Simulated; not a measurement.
# Co3W: a trial structure relaxed, part 2 of 2

Aim: relax Co3W from this start, structure reported for this formula (P6_3/mmc, No. 194), and see where it ends.

DFT PBE, scalar-relativistic, plane waves, PAW. The steps go on from the part before.

## 4. Relaxing cell and atoms

input.yaml reads:

```yaml
crystal:
  lattice:
    - [5.1072051755, 0.0, 0.0]
    - [-2.5536025878, 4.4229694244, 0.0]
    - [0.0, 0.0, 4.0946917531]
  atoms:
    - { symbol: Co, position: [0.8377982394, 0.6755964788, 0.25], spin: 0.41 }
    - { symbol: Co, position: [0.1622017606, 0.8377982394, 0.75], spin: 0.41 }
    - { symbol: Co, position: [0.3244035212, 0.1622017606, 0.25], spin: 0.41 }
    - { symbol: Co, position: [0.1622017606, 0.3244035212, 0.75], spin: 0.41 }
    - { symbol: Co, position: [0.8377982394, 0.1622017606, 0.25], spin: 0.41 }
    - { symbol: Co, position: [0.6755964788, 0.8377982394, 0.75], spin: 0.41 }
    - { symbol: W, position: [0.3333333333, 0.6666666667, 0.25] }
    - { symbol: W, position: [0.6666666667, 0.3333333333, 0.75] }
basis:
  ecutwfc: 420
kpoints:
  mp_grid: { grid: [12, 12, 10] }
hamiltonian:
  xc: pbe
scf:
  occupations: { method: gaussian, width: 0.1 }
output:
  forces: true
  stress: true
  eigenvalues: true
  populations: true
magnetization:
  spin_polarized: true
relax:
  adjacent_minimum: "off"
  f_tol: 0.01
  max_steps: 80
  cell: { stress_tol: 0.05 }
```

The run is started by

```console
> dft run input.yaml --threads 1 --pin off --max-ram 2560MiB --backend cpu --events-out ev --progress --plain --runs-dir out
```

The log of the run:

```text
Warning: RAYON_NUM_THREADS=1 ignored (pool sized by the plan → 1); use --threads N
Engine: dft, x86_64-unknown-linux-gnu
Pseudopotentials: kind: paw
Pseudopotential: Co, paw, valence charge 17, recommended cutoff 420 eV (normal), Co.paw
Pseudopotential: W, paw, valence charge 14, recommended cutoff 420 eV (normal), W.paw
Functional definition: PBE
  parameter kappa = 0.804
  parameter beta = 0.06672455060314922
  exchange = pbe_x(kappa = kappa, mu = beta*pi^2/3)
  correlation = pbe_c(beta = beta)
Crystal: 8 atoms, lattice volume = 92.495 Å³
Basis set: ecut = 420 eV, 1807 PW (Γ), exchange–correlation on 72×72×60 points (8 copies of the dense FFT grid, shifted against one another)
Bands: 80, of which v1, the nominal top of the filled ones, is band 65 counted from 1 (64 counted from 0)
Symmetry: 24 space group operations
Space group: P63/mmc (ITA 194), of the structure as read, at distance tolerance 4.5e-5 Å
Magnetic group: BNS 194.263 (UNI 1493), of the structure as read, at distance tolerance 4.5e-5 Å
k-points: 114 of 1440
Non-local potential: Co, projectors of the file, l = 0: 3, l = 1: 2, l = 2: 3, l = 3: 1
Non-local potential: W, projectors of the file, l = 0: 3, l = 1: 2, l = 2: 2, l = 3: 1
PAW form: soft (Blöchl's): semilocal exchange-correlation on the pseudo side does not see the compensation charge
PAW one-centre angular grid: Co, 590 points (default); XC on 64 Gauss nodes
PAW one-centre angular grid: W, 590 points (default); XC on 64 Gauss nodes
Initial density: superposition of atomic densities (chi_scale 0.1, normalization cell)
Starting moments: Σ|m| = 2.46 μB on 6 of 8 sites
Initial wavefunctions: pseudopotential atomic-orbital guess
Functional: x = pbe(κ = 0.804, μ = 0.2195149727645171), c = pbe(β = 0.06672455060314922)
SCF iter   1: F=—  HF=-51524.634619 eV  |F-HF|=—  |Δ(HF+E_count)|=         —  Δρ=6.39e-2 (↑6.39e-2 ↓6.32e-2)  dr2=8.41e0  dr2_m=3.17e-2  M=1.730 μB ∫|m|=2.370 μB  β_m=0.30  ethr=3.10e-3  ⟨swp⟩=5.3  Hψ=52727  notcnv=0  defer=70
Mixer restart at iter 1: flushing history
preconditioner: auto → Kerker (q_TF=auto, 2.888 Å⁻¹)  [metal: Δε(μ)=0.003 eV  Ē_g=5.367 eV  σ=0.100 eV  W_gap=0.02  n_scr=32 (ndim 8)  ℏωp=31.4 eV  f_vac=0.000  D(μ)=6.65/eV (n_scr^D=70)]
spin=Collinear: Kerker preconditioning applied to the charge; magnetization (m = ρ↑ − ρ↓) channel mixes plain (no charge-response kernel on spin).
SCF iter   2: F=—  HF=-51521.421159 eV  |F-HF|=—  |Δ(HF+E_count)|=    3.21e0  Δρ=2.44e-2 (↑2.35e-2 ↓2.44e-2)  dr2=2.60e0  dr2_m=2.07e-2  M=1.731 μB ∫|m|=2.479 μB  β_m=0.33  ethr=3.10e-3  ⟨swp⟩=2.0  Hψ=29277  notcnv=0  defer=1346
SCF iter   3: F=—  HF=-51523.694715 eV  |F-HF|=—  |Δ(HF+E_count)|=    2.27e0  Δρ=2.08e-2 (↑2.08e-2 ↓1.99e-2)  dr2=2.26e0  dr2_m=1.22e-2  M=1.740 μB ∫|m|=2.521 μB  β_m=0.66  ethr=2.00e-3  ⟨swp⟩=2.0  Hψ=20139  notcnv=0  defer=1348
SCF iter   4: F=—  HF=-51527.329196 eV  |F-HF|=—  |Δ(HF+E_count)|=    3.63e0  Δρ=1.84e-2 (↑1.84e-2 ↓1.51e-2)  dr2=1.14e0  dr2_m=2.62e-3  M=1.758 μB ∫|m|=2.658 μB  β_m=0.73  ethr=1.74e-3  ⟨swp⟩=3.0  Hψ=31019  notcnv=0  defer=1347
SCF iter   5: F=—  HF=-51527.292336 eV  |F-HF|=—  |Δ(HF+E_count)|=   3.69e-2  Δρ=5.98e-3 (↑4.48e-3 ↓5.98e-3)  dr2=4.58e-2  dr2_m=6.40e-4  M=1.765 μB ∫|m|=2.708 μB  β_m=0.87  ethr=8.73e-4  ⟨swp⟩=2.5  Hψ=27235  notcnv=0  defer=1269
SCF iter   6: F=—  HF=-51527.295149 eV  |F-HF|=—  |Δ(HF+E_count)|=         —  Δρ=2.87e-3 (↑7.72e-4 ↓2.87e-3)  dr2=3.35e-3  dr2_m=2.31e-3  M=1.813 μB ∫|m|=2.823 μB  β_m=0.87  ethr=3.52e-5  ⟨swp⟩=2.0  Hψ=27260  notcnv=0  defer=1269
Mixer restart at iter 6: flushing history
SCF iter   7: F=—  HF=-51527.296233 eV  |F-HF|=—  |Δ(HF+E_count)|=   1.08e-3  Δρ=2.47e-3 (↑2.47e-3 ↓8.12e-4)  dr2=5.89e-3  dr2_m=6.20e-4  M=1.824 μB ∫|m|=2.860 μB  β_m=0.87  ethr=2.58e-6  ⟨swp⟩=2.0  Hψ=33087  notcnv=0  defer=1269
SCF iter   8: F=—  HF=-51527.295639 eV  |F-HF|=—  |Δ(HF+E_count)|=   5.94e-4  Δρ=1.53e-3 (↑7.42e-4 ↓1.53e-3)  dr2=2.69e-3  dr2_m=1.39e-4  M=1.824 μB ∫|m|=2.867 μB  β_m=0.77  ethr=2.58e-6  ⟨swp⟩=2.0  Hψ=34066  notcnv=0  defer=1269
SCF iter   9: F=—  HF=-51527.295194 eV  |F-HF|=—  |Δ(HF+E_count)|=   4.45e-4  Δρ=5.72e-4 (↑1.31e-4 ↓5.72e-4)  dr2=2.26e-4  dr2_m=4.87e-5  M=1.828 μB ∫|m|=2.882 μB  β_m=0.88  ethr=2.07e-6  ⟨swp⟩=2.0  Hψ=23351  notcnv=0  defer=1269
SCF iter  10: F=—  HF=-51527.295175 eV  |F-HF|=—  |Δ(HF+E_count)|=   1.93e-5  Δρ=1.83e-4 (↑4.84e-5 ↓1.83e-4)  dr2=2.82e-5  dr2_m=4.27e-6  M=1.830 μB ∫|m|=2.892 μB  β_m=0.94  ethr=1.74e-7  ⟨swp⟩=2.0  Hψ=28618  notcnv=0  defer=1269
SCF iter  11: F=—  HF=-51527.295173 eV  |F-HF|=—  |Δ(HF+E_count)|=   1.49e-6  Δρ=4.24e-5 (↑1.44e-5 ↓4.24e-5)  dr2=1.80e-6  dr2_m=1.74e-7  M=1.831 μB ∫|m|=2.895 μB  β_m=0.97  ethr=2.17e-8  ⟨swp⟩=1.5  Hψ=21461  notcnv=0  defer=1269
SCF iter  12: F=—  HF=-51527.295173 eV  |F-HF|=—  |Δ(HF+E_count)|=   2.19e-7  Δρ=6.05e-6 (↑6.05e-6 ↓2.78e-6)  dr2=5.38e-8  dr2_m=2.40e-9  M=1.831 μB ∫|m|=2.896 μB  β_m=0.99  ethr=1.38e-9  ⟨swp⟩=2.4  Hψ=31256  notcnv=0  defer=1269
SCF iter  13: F=-51527.295173 eV  HF=-51527.295173 eV  |F-HF|=7.21e-9  |Δ(HF+E_count)|=   1.87e-9  Δρ=1.80e-6 (↑1.80e-6 ↓1.61e-6)  dr2=8.52e-9  dr2_m=2.14e-11  M=1.831 μB ∫|m|=2.896 μB  ethr=4.14e-11  ⟨swp⟩=8.9  Hψ=64606  notcnv=0
SCF 1 converged in 13 iterations: F = -51527.295173 eV  dr2 = 8.52e-9
relax step   1: F+E_penalty+E_count = -51527.29517309 eV  Δ(F+E_penalty+E_count) = +0.000e0 eV  max|allowed force component| = 1.460e-2 eV/Å  Δτ_max = 0.0000 Å  P = +0.235 GPa  Ω = 92.495 Å³  (13 SCF iters, dr2 threshold 1.00e-7 eV, accepted)
[... 15 lines left out ...]
relax step   2: F+E_penalty+E_count = -51527.29518911 eV  Δ(F+E_penalty+E_count) = -1.602e-5 eV  max|allowed force component| = 4.518e-3 eV/Å  Δτ_max = 0.0005 Å  P = -0.008 GPa  Ω = 92.573 Å³  energy of the carried Pulay correction = -6.729e-5 eV  (7 SCF iters, dr2 threshold 1.67e-7 eV, accepted)
[... 12 lines left out ...]
relax step   3: F+E_penalty+E_count = -51527.29525636 eV  Δ(F+E_penalty+E_count) = -6.725e-5 eV  max|allowed force component| = 4.551e-3 eV/Å  Δτ_max = 0.0000 Å  P = -0.006 GPa  Ω = 92.573 Å³  stress off target by 1.60e-2 GPa  SCF on the basis re-selected at this cell (its energy is not comparable with the rows above)  (8 SCF iters)
basis re-selected at this cell: Δ(F+E_penalty+E_count) = -6.725e-5 eV, ΔP = +0.001 GPa vs the last step (what re-selecting the basis moved, of the pressure what is left beyond the Pulay correction that the steps carried, after the strain that the cell walked since its last selection, with what the two solves' SCF thresholds leave and, on support functions, any second-order correction that the steps lacked; it is no measure of the basis error at this ecutwfc). This SCF's stress stands 1.60e-2 GPa from its target on what of the cell is left free (relax.cell.stress_tol is 5.00e-2 GPa) and its largest allowed force component is 4.55e-3 eV/Å (relax.f_tol is 1.00e-2 eV/Å): within both
SCF converged after 8 iterations
Magnetization: 1.8322 μB (65.9161 up, 64.0839 down)
Absolute magnetization: 2.9007 μB (∫|ρ↑−ρ↓|, with the PAW one-centre terms)
Spin contamination: 0.0581 ħ² per cell (⟨S²⟩ above its minimum at these occupations)
Per-site moments (μB) at R_I (Å): [(0.39086417194887657, 1.0250853039630001), (0.3908641719488767, 1.0250853039630001), (0.3908641719488762, 1.0250853039630001), (0.3908641719488764, 1.0250853039630001), (0.39086417194887585, 1.0250853039630001), (0.39086417194887685, 1.0250853039630001), (-0.13206958469824182, 1.050730717981367), (-0.13206958469824173, 1.050730717981367)]
Free energy (F): -51527.295256 eV
Harris-Foulkes:  -51527.295256 eV  (|F-HF|=1.46e-11)
Internal energy: -51527.274703 eV  (E = F + TS)
E sigma→0 (E₀):  -51527.284980 eV
Entropy (-TS):   -0.020553 eV (-2.569 meV/atom)
Fermi energy:    20.962020 eV
--- Per-component energies (eV) ---
  E_band       = -1445.416730
  E_kinetic    = 3638.513280
  E_local      = -18558.228860  (includes V_loc(G=0)·N_el)
  E_nonlocal   = 2713.977634
  E_hartree    = 7826.987191
  E_xc         = -1493.819075
  E_vxc        = -1716.837464  (∫ρ·V_xc dr)
  E_paw        = -26211.346333  (= ΣΔE_a)
  E_vpaw       = -3176.815668  (= ΣTr[D̂ρ^β])
  E_aug_tail   = 0.000363  (compensation charges beyond the density's cutoff)
  E_ewald      = -19443.358903
  E_smearing   = -0.020553  (= −TS)
  E_closure    = 0.000000  (closes the sum)
  Σ components = -51527.295256   (vs F -51527.295256, Δ=0.00e0)
--- Forces (eV/Å), atoms counted from 1 ---
  atom   1  Co    -0.00000000     0.00455070     0.00000000
  atom   2  Co    -0.00394102     0.00227535     0.00000000
  atom   3  Co    -0.00394102    -0.00227535     0.00000000
  atom   4  Co     0.00000000    -0.00455070     0.00000000
  atom   5  Co     0.00394102    -0.00227535     0.00000000
  atom   6  Co     0.00394102     0.00227535     0.00000000
  atom   7  W      0.00000000    -0.00000000     0.00000000
  atom   8  W     -0.00000000     0.00000000     0.00000000
  max |Σ_I F_I| component: 1.60e-17 eV/Å
--- Stress (GPa, compression-positive) ---
       -0.016049       0.000000       0.000000
        0.000000      -0.016049       0.000000
        0.000000       0.000000       0.013171
  P = ⅓ Tr σ = -0.0063 GPa (-0.063 kbar)
--- Band table (eV; the first three rows and the last of 228) ---
  k-point 0 ↑: bands = ["-74.2862", "-74.2564", "-74.2564", "-74.2512", "-74.2393", "-74.2393", "-53.2224", "-53.2185", "-37.6567", "-37.6335", "-37.6178", "-37.6178", "-37.5944", "-37.5944", "-37.5867", "-37.5810", "-37.5810", "-37.5568", "-37.4846", "-37.4779", "-37.4779", "-37.4444", "-37.4384", "-37.4384", "-37.4341", "-37.4341", "-17.4929", "-17.4929", "-17.4483", "-17.4483", "-17.4418", "-17.3989", "11.5949", "15.4853", "15.9544", "15.9544", "16.0166", "16.0166", "16.2726", "16.2726", "16.4708", "16.5038", "17.2235", "18.4823", "18.6165", "18.8929", "18.8929", "18.9652", "18.9652", "18.9781", "18.9781", "19.0313", "19.0313", "19.1521", "19.3713", "19.4162", "19.4162", "19.4423", "19.4423", "19.8302", "19.8302", "19.8437", "20.7791", "20.8947", "20.9335", "21.1877", "21.9782", "21.9782", "22.1652", "22.1652", "22.3661", "22.3661", "23.0027", "23.0027", "24.7049", "24.7049", "25.3799", "25.9460", "26.3896", "26.3896"]
[... 3 lines left out ...]
--- Relaxed structure (2 steps of the walk, 2 accepted, 1 SCFs on fresh bases) ---
  F+E_penalty+E_count = -51527.29525636 eV   max|allowed force component| = 4.551e-3 eV/Å   (the final SCF, on the basis selected at the relaxed cell)
  cell:  # Å, volume = 92.5731 Å³
    - [5.108656273813622, 2.8875706403906455e-11, 0.0]
    - [-2.5543281369318183, 4.424226112310911, 0.0]
    - [0.0, 0.0, 4.09581875619413]
  atoms:
    - { symbol: Co, position: [0.8378532991103322, 0.6757065982206645, 0.25] }
    - { symbol: Co, position: [0.16214670088966776, 0.8378532991103322, 0.75] }
    - { symbol: Co, position: [0.32429340177933547, 0.1621467008896677, 0.25] }
    - { symbol: Co, position: [0.16214670088966765, 0.32429340177933536, 0.75] }
    - { symbol: Co, position: [0.8378532991103322, 0.16214670088966768, 0.25] }
    - { symbol: Co, position: [0.6757065982206645, 0.8378532991103321, 0.75] }
    - { symbol: W, position: [0.33333333333333326, 0.6666666666666666, 0.25] }
    - { symbol: W, position: [0.6666666666666666, 0.33333333333333326, 0.75] }
--- Löwdin populations: 8 sites ---
  site symbol       q [e]    m [muB]
     0     Co     16.7729     0.3931
     1     Co     16.7729     0.3931
     2     Co     16.7729     0.3931
     3     Co     16.7729     0.3931
     4     Co     16.7729     0.3931
     5     Co     16.7729     0.3931
     6      W     13.9299    -0.2134
     7      W     13.9299    -0.2134
  spilling = 0.011558 (of n_electrons = 130.000000)
```

It took 4.1 min on 1 thread of Intel Xeon 6975P-C (Granite Rapids), shared host; peak memory 1.4 GiB.

Step by step:

| step | E - E(step 1) (eV/cell) | largest force component (eV/Å) | pressure (GPa) | volume (Å³) |
| --- | --- | --- | --- | --- |
| 1 | 0.0000 | 0.0146 | 0.24 | 92.50 |
| 2 | 0.0000 | 0.0045 | -0.01 | 92.57 |
| 3 | -0.0001 | 0.0046 | -0.01 | 92.57 |

Step 1 is the start. Step 3 repeats the geometry before it on a plane-wave basis chosen anew for that cell, so its energy need not be comparable with the rows above.

|  | before | after | change |
| --- | --- | --- | --- |
| a (Å) | 5.107 | 5.109 | 0.0 % |
| b (Å) | 5.107 | 5.109 | 0.0 % |
| c (Å) | 4.095 | 4.096 | 0.0 % |
| volume (Å³/atom) | 11.56 | 11.57 | +0.1 % |
| shortest distance (Å) | 2.485 | 2.485 | 0.0 % |
| space group (0.01 Å) | P6_3/mmc | P6_3/mmc | same |

Forces and stress were held to the start's 24 operations: a distortion of lower symmetry was not tested.

Per atom:

```csv
atom,moment in the atom's sphere (μB),Löwdin electrons
Co1,0.39,16.77
Co2,0.39,16.77
Co3,0.39,16.77
Co4,0.39,16.77
Co5,0.39,16.77
Co6,0.39,16.77
W7,-0.13,13.93
W8,-0.13,13.93
```

The Löwdin counts miss 1.50 of the 130 electrons, which the atomic orbitals do not span, so they are no charges.

## 5. Results

This closing draws on all 2 parts. Changes of volume or cell count from the first structure of part 1.

Formation energies count from the elements, computed with the same settings in runs not shown here.

```
                          quantity                                                                       value
                              cell  a = 5.109 Å, b = 5.109 Å, c = 4.096 Å, α = 90.00°, β = 90.00°, γ = 120.00°
                       space group                                                          P6_3/mmc (No. 194)
                            volume                                                               11.57 Å³/atom
                   gap on the mesh                                                                none (metal)
formation energy from the elements                                                              -0.090 eV/atom
                    largest moment                                                                     0.39 μB
```

What this shows: The space group stayed P6_3/mmc, and from the first guess the volume went from 11.69 to 11.57 Å³/atom. With -0.09 eV/atom it lies under the elements, which doesn't yet make it stable against other compounds of them. The runs treat W without spin-orbit coupling.
